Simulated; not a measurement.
# Tc in [Kr] 4d5 5s2: an all-electron calculation

Wanted: eigenvalues, radial structure and energy terms of neutral technetium.

Program: a radial shooting solver on a logarithmic mesh, Libxc functionals. Level of theory: Dirac Kohn-Sham, BLYP, spin-unpolarised, spherical densities, point nucleus; open shells fill j = l - 1/2 first. These are calculated values, not measurements, unless marked.

## Step 1: The atom as given

```
element       : technetium (Z = 43)
charge        : 0
electrons     : 43
configuration : [Kr] 4d5 5s2
```

## Step 2: Self-consistent calculation

Settings of this run:

```text
Z 43
configuration [Kr] 4d5 5s2
relativity Dirac
functional b88,lyp
spin unpolarised
j_filling energy
nucleus point
c 137.035999084
```

Command:

```console
> python run_ks.py task.json out
```

This one command runs every case of the session in turn.

**Question.** What will this run give?

The runs gave:

| quantity | value |
| --- | --- |
| total energy | -4286.83970 hartree |
| exchange-correlation share of it | 3.01 % |
| −T/E | 1.0388 |
| highest occupied level | 5s1/2, -4.941 eV |
| most extended occupied level | 5s1/2, <r> = 3.31 bohr |
| radius at density 0.001 e/bohr³ | 4.76 bohr |
| maxima of the radial density | 4 |
| ionisation energy, NIST | 7.119 (exp.) eV |

What this shows: The radial density shows 4 maxima for 5 occupied principal shells; where shells overlap, one shows as a shoulder or not at all. Relativity lifts −T/E to 1.039. Minus the highest eigenvalue, 4.941 eV, is 69 % of the tabulated ionisation energy (7.119 eV); the potential of a semilocal functional falls off too fast, so its top eigenvalue is too shallow. Spin polarisation and multiplet splitting are left out.

**Sources of the measured values.**

NIST reports: ionisation energy of Tc 7.11938 eV.

Run time: the run behind this took 0.14 s on one thread (processor not recorded).
